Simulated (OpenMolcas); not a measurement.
**Pt⁶⁺ among point charges: CASSCF and CASPT2 levels and susceptibility**

How does a field of 6 point charges split the states of Pt⁶⁺, and what χT follows?

Method: state-averaged CASSCF and CASPT2, spin-orbit coupling by RASSI with atomic mean-field integrals. Code: OpenMolcas 26.06.

**1. The atom as given**

- Species: Pt⁶⁺ (platinum, Z = 78, 72 electrons)
- Basis: ANO-RCC-VDZP [7s6p4d2f], 59 functions
- Scalar Hamiltonian: DKH2, point nucleus
- Inactive shells: 1s 2s 2p 3s 3p 3d 4s 4p 4d 4f 5s 5p
- Active space: 4 electrons in 5 orbitals (5d)
- Some configurations of this space: 5d4
- Orbitals: optimised for each spin and parity, averaged over all roots

The outer shells:

5d4
```
5d [↑ ][↑ ][↑ ][↑ ][  ]
```

The ion sits among 6 point charges of -1.7 e arranged as an octahedron (Oh), 2.06 Å from the ion.

The work runs as a chain of OpenMolcas steps in one folder; each step below is one input file. Labels, J, g values, rates, χT and fits are worked out afterwards by a script from the matrices that RASSI stores. The input lists half of the charges; inversion (Group=XYZ) makes the rest.

**2. GATEWAY and SEWARD: basis and integrals**

File a.inp:

```
&GATEWAY
Coord
1

Pt 0.0 0.0 0.0
Basis=ANO-RCC-VDZP
Group=XYZ
NoMove
AngMom=0.0 0.0 0.0
AMFI
XField
3 Angstrom 0
2.060000 0.000000 0.000000 -1.700000
0.000000 2.060000 0.000000 -1.700000
0.000000 0.000000 2.060000 -1.700000
&SEWARD
```

Run with:

```bash
OMP_NUM_THREADS=1 MOLCAS_MEM=1689 MOLCAS_PROJECT=a pymolcas a.inp > a.log
```

The log of the run:

```text
Basis set label: PT.ANO-RCC...7S6P4D2F.

      Electronic valence basis set:
      ------------------
      Associated Effective Charge  78.000000 au
      Associated Actual Charge     78.000000 au
      Nuclear Model: Point charge

      Shell  nPrim  nBasis  Cartesian Spherical Contaminant
         s      24       7        X
         p      21       6        X
         d      15       4                 X
         f      11       2                 X
                  Relativistic Douglas-Kroll-Hess integrals:
                    - DKH order of Hamiltonian: 2
                    - DKH order of Properties : 0
                  Atomic mean-field integrals
```

**3. CASSCF: quintets of even parity, 5 roots**

File a.inp:

```
&RASSCF
FileOrb=start.orb
Symmetry=1
Spin=5
nActEl=4 0 0
Inactive=15 19
Ras2=5 0
CIRoot=5 5 1
SDav=5
CIMx=300
Iter=120 100
PrWF=0.3
OrbListing=Nothing
MaxOrb=0
>>> COPY $Project.JobIph JOB001
```

Run with:

```bash
OMP_NUM_THREADS=1 MOLCAS_MEM=1689 MOLCAS_PROJECT=a pymolcas a.inp > a.log
```

start.orb holds the contracted functions of the basis, ordered by shell, or the orbitals of the step before.

The log of the run, cut to the lines that bear on the results:

```text
[...]
      Number of active orbitals                  5
[...]
      Spin quantum number                      2.0
[...]
      Active orbitals                            5   0
[...]
      Number of CSFs                             5
      Number of root(s) required                 5
[...]
      Convergence after  7 iterations
[...]
      Natural orbitals and occupation numbers for root  1
      sym 1:   1.000000   1.000000   1.000000   1.000000   0.000000
      Natural orbitals and occupation numbers for root  2
      sym 1:   1.000000   1.000000  -0.000000   1.000000   1.000000
      Natural orbitals and occupation numbers for root  3
      sym 1:   1.000000   1.000000   1.000000  -0.000000   1.000000
::    RASSCF root number  1 Total energy: -18403.23941587
::    RASSCF root number  2 Total energy: -18403.23941587
::    RASSCF root number  3 Total energy: -18403.21868561
::    RASSCF root number  4 Total energy: -18403.21868561
::    RASSCF root number  5 Total energy: -18403.21868561
```

**4. CASSCF: triplets of even parity, 45 roots**

File a.inp:

```
&RASSCF
FileOrb=start.orb
Symmetry=1
Spin=3
nActEl=4 0 0
Inactive=15 19
Ras2=5 0
CIRoot=45 45 1
SDav=45
CIMx=300
Iter=120 100
PrWF=0.3
OrbListing=Nothing
MaxOrb=0
>>> COPY $Project.JobIph JOB002
```

The log of the run, cut to the lines that bear on the results:

```text
[...]
      Number of active orbitals                  5
[...]
      Spin quantum number                      1.0
[...]
      Active orbitals                            5   0
[...]
      Number of CSFs                            45
      Number of root(s) required                45
[...]
      Convergence after  7 iterations
[...]
      Natural orbitals and occupation numbers for root  1
      sym 1:   1.752034   0.989235   0.073082   1.007311   0.178338
      Natural orbitals and occupation numbers for root  2
      sym 1:   1.000348   0.998203   0.188706   1.743680   0.069063
      Natural orbitals and occupation numbers for root  3
      sym 1:   0.990597   1.752895   0.073925   1.005813   0.176769
::    RASSCF root number  1 Total energy: -18403.15459684
::    RASSCF root number  2 Total energy: -18403.15459684
::    RASSCF root number  3 Total energy: -18403.15459684
[...]
::    RASSCF root number 27 Total energy: -18403.09629391
::    RASSCF root number 28 Total energy: -18403.09520703
::    RASSCF root number 29 Total energy: -18403.09520703
::    RASSCF root number 30 Total energy: -18403.09520703
```

**5. CASSCF: singlets of even parity, 50 roots**

File a.inp:

```
&RASSCF
FileOrb=start.orb
Symmetry=1
Spin=1
nActEl=4 0 0
Inactive=15 19
Ras2=5 0
CIRoot=50 50 1
SDav=50
CIMx=300
Iter=120 100
PrWF=0.3
OrbListing=Nothing
MaxOrb=0
>>> COPY $Project.JobIph JOB003
```

Run with:

```bash
OMP_NUM_THREADS=1 MOLCAS_MEM=1689 MOLCAS_PROJECT=a pymolcas a.inp > a.log
```

The log of the run, cut to the lines that bear on the results:

```text
[...]
      Number of active orbitals                  5
[...]
      Spin quantum number                      0.0
[...]
      Active orbitals                            5   0
[...]
      Number of CSFs                            50
      Number of root(s) required                50
[...]
      Convergence after  6 iterations
[...]
      Natural orbitals and occupation numbers for root  1
      sym 1:   1.725723   1.049116   0.180359   0.936276   0.108525
      Natural orbitals and occupation numbers for root  2
      sym 1:   1.721343   1.137246   0.173427   0.857986   0.109998
      Natural orbitals and occupation numbers for root  3
      sym 1:   1.700612   0.943033   0.109720   1.044893   0.201742
::    RASSCF root number  1 Total energy: -18403.10631020
::    RASSCF root number  2 Total energy: -18403.10631020
::    RASSCF root number  3 Total energy: -18403.10631020
[...]
::    RASSCF root number 27 Total energy: -18403.03332360
::    RASSCF root number 28 Total energy: -18403.03109700
::    RASSCF root number 29 Total energy: -18403.01733445
::    RASSCF root number 30 Total energy: -18403.01733445
```

**6. RASSI: spin-orbit coupling between the states**

File a.inp:

```
&RASSI
NrOfJobIphs=3 5 45 50
1 2 3 4 5
1 2 3 4 5 6 7 8 9 10 11 12 13 14 15 16 17 18 19 20 21 22 23 24 25 26 27
28 29 30 31 32 33 34 35 36 37 38 39 40 41 42 43 44 45
1 2 3 4 5 6 7 8 9 10 11 12 13 14 15 16 17 18 19 20 21 22 23 24 25 26 27
28 29 30 31 32 33 34 35 36 37 38 39 40 41 42 43 44 45 46 47 48 49 50
IphNames
JOB001
JOB002
JOB003
EJob
SpinOrbit
DIPRint=1.0
SOCoupling=1000.0
Subsets=2
Property=9
'ANGMOM' 1 'ANGMOM' 2 'ANGMOM' 3 'MLTPL  1' 1 'MLTPL  1' 2 'MLTPL  1' 3
'AMFI' 1 'AMFI' 2 'AMFI' 3
SOProperty=3
'ANGMOM' 1 'ANGMOM' 2 'ANGMOM' 3
```

The log of the run, cut to the lines that bear on the results:

```text
SPIN-FREE ENERGIES:
  (Shifted by EMIN (a.u.) =     -18403.2394158725)
 SF State       Relative EMIN(au)   Rel lowest level(eV)    D:o, cm**(-1)      L_eff
     1             0.0000000000        0.0000000000              0.0000         2.0
     2             0.0000000000        0.0000000000              0.0000         2.0
     3             0.0207302615        0.5640991519           4549.7665         2.0
     4             0.0207302615        0.5640991519           4549.7665         2.0
     5             0.0207302615        0.5640991519           4549.7665         2.0
     6             0.0848190322        2.3080434462          18615.6258         4.4
     7             0.0848190322        2.3080434462          18615.6258         4.4
     8             0.0848190322        2.3080434462          18615.6258         4.4
     9             0.0974410667        2.6515065014          21385.8422         5.0
    10             0.0974410667        2.6515065014          21385.8422         5.0
[...]
Eigenvalues of complex Hamiltonian:
   -----------------------------------
  (Shifted by EMIN (a.u.) =     -18403.2394158725)
 SO State       Relative EMIN(au)   Rel lowest level(eV)    D:o, cm**(-1)     J-value
     1            -0.0923988677        0.0000000000              0.0000         0.3
     2            -0.0580763068        0.9339644618           7532.9314         0.8
     3            -0.0580763068        0.9339644618           7532.9314         0.9
     4            -0.0580763068        0.9339644618           7532.9314         1.0
     5            -0.0340599983        1.5874815084          12803.9019         1.2
     6            -0.0340599983        1.5874815084          12803.9019         2.0
     7            -0.0292980139        1.7170617031          13849.0366         1.9
     8            -0.0292980139        1.7170617032          13849.0366         1.6
     9            -0.0292980139        1.7170617031          13849.0366         1.8
    10            -0.0177172911        2.0321892245          16390.7115         2.4
    11            -0.0085056613        2.2828504428          18412.4305         2.4
[...]
```

Time for these steps: 20 s (1 thread of Arm Neoverse V2, shared host).

Spin-free states, with their symmetry labels:

```csv
state,degeneracy,E (cm-1),free-ion L (%)
5E,2,0,D (100)
5T2,3,4550,D (100)
3T1,3,18616,H (66)
3E,2,21386,H (96)
3T1,3,22708,H (44)
3T2,3,22940,H (62)
3A2,1,24647,F (100)
3A1,1,25750,G (100)
3T1,3,26241,H (67)
3T2,3,27305,F (51)
3E,2,27907,G (89)
3T1,3,28855,G (63)
1T2,3,29213,I (59)
1E,2,29429,I (87)
3T1,3,31412,F (43)
3T2,3,31650,G (83)
1A2,1,31917,I (99)
1T2,3,32535,I (53)
1A1,1,32591,I (46)
1T1,3,33484,I (58)
3E,2,34724,D (91)
1T2,3,36296,I (85)
3T2,3,36415,D (96)
1E,2,36951,G (87)
```

With spin-orbit coupling:

```json
{"E (cm-1)": "0.0", "Degeneracy": "1", "Label": "A1", "2S+1": "5"}
{"E (cm-1)": "7533", "Degeneracy": "3", "Label": "T1", "2S+1": "5"}
{"E (cm-1)": "12804", "Degeneracy": "2", "Label": "E", "2S+1": "5"}
{"E (cm-1)": "13849", "Degeneracy": "3", "Label": "T2", "2S+1": "5"}
{"E (cm-1)": "16391", "Degeneracy": "1", "Label": "A2", "2S+1": "5"}
{"E (cm-1)": "18412", "Degeneracy": "3", "Label": "T2", "2S+1": "5"}
{"E (cm-1)": "19247", "Degeneracy": "3", "Label": "T1", "2S+1": "5"}
{"E (cm-1)": "20619", "Degeneracy": "1", "Label": "A1", "2S+1": "5"}
{"E (cm-1)": "20873", "Degeneracy": "2", "Label": "E", "2S+1": "5"}
{"E (cm-1)": "21168", "Degeneracy": "3", "Label": "T1", "2S+1": "5"}
{"E (cm-1)": "21221", "Degeneracy": "3", "Label": "T2", "2S+1": "5"}
{"E (cm-1)": "27142", "Degeneracy": "1", "Label": "A1", "2S+1": "3"}
{"E (cm-1)": "29699", "Degeneracy": "3", "Label": "T2", "2S+1": "3"}
{"E (cm-1)": "30234", "Degeneracy": "2", "Label": "E", "2S+1": "3"}
{"E (cm-1)": "31241", "Degeneracy": "3", "Label": "T1", "2S+1": "3"}
{"E (cm-1)": "33516", "Degeneracy": "3", "Label": "T1", "2S+1": "3"}
{"E (cm-1)": "34184", "Degeneracy": "1", "Label": "A1", "2S+1": "3"}
{"E (cm-1)": "36318", "Degeneracy": "3", "Label": "T2", "2S+1": "3"}
{"E (cm-1)": "36459", "Degeneracy": "3", "Label": "T2", "2S+1": "3"}
{"E (cm-1)": "37201", "Degeneracy": "2", "Label": "E", "2S+1": "3"}
{"E (cm-1)": "37516", "Degeneracy": "3", "Label": "T1", "2S+1": "3"}
{"E (cm-1)": "38649", "Degeneracy": "3", "Label": "T1", "2S+1": "3"}
{"E (cm-1)": "39001", "Degeneracy": "2", "Label": "E", "2S+1": "3"}
{"E (cm-1)": "39388", "Degeneracy": "1", "Label": "A2", "2S+1": "3"}
```

The table of states holds 24 of 43 computed; the rest, higher up, is left out.

Powder χT (cm³ K/mol): 0.00 at 2 K, 0.00 at 5 K, 0.00 at 10 K, 0.00 at 20 K, 0.01 at 50 K, 0.01 at 100 K, 0.02 at 150 K, 0.02 at 200 K, 0.03 at 250 K, 0.03 at 300 K.

A ligand-field fit to the states below 45000 cm-1 gives 10Dq = 4716 cm-1, B = 1003 cm-1 and C = 4202 cm-1 (C/B = 4.19), with a deviation of 44 cm-1.

Orbitals of the lowest block (energies include the constant potential of the surroundings):

```csv
shell,space,energy (hartree),mean occupation,⟨r²⟩ (bohr²)
1s,inactive,-2890.8114,2.000,0.000375
2s,inactive,-514.2218,2.000,0.00612
2p,inactive,-447.9879,6.000,0.00512
3s,inactive,-123.7062,2.000,0.0398
3p,inactive,-103.9584,6.000,0.0407
3d,inactive,-81.4517,10.000,0.0340
4s,inactive,-28.3412,2.000,0.195
4p,inactive,-21.7126,6.000,0.220
4d,inactive,-13.2800,10.000,0.253
4f,inactive,-3.9200,14.000,0.314
5s,inactive,-4.8777,2.000,1.03
5p,inactive,-2.9525,6.000,1.28
5d,RAS2,,4.000,2.02
```

(Part 1 of 2 ends here.)
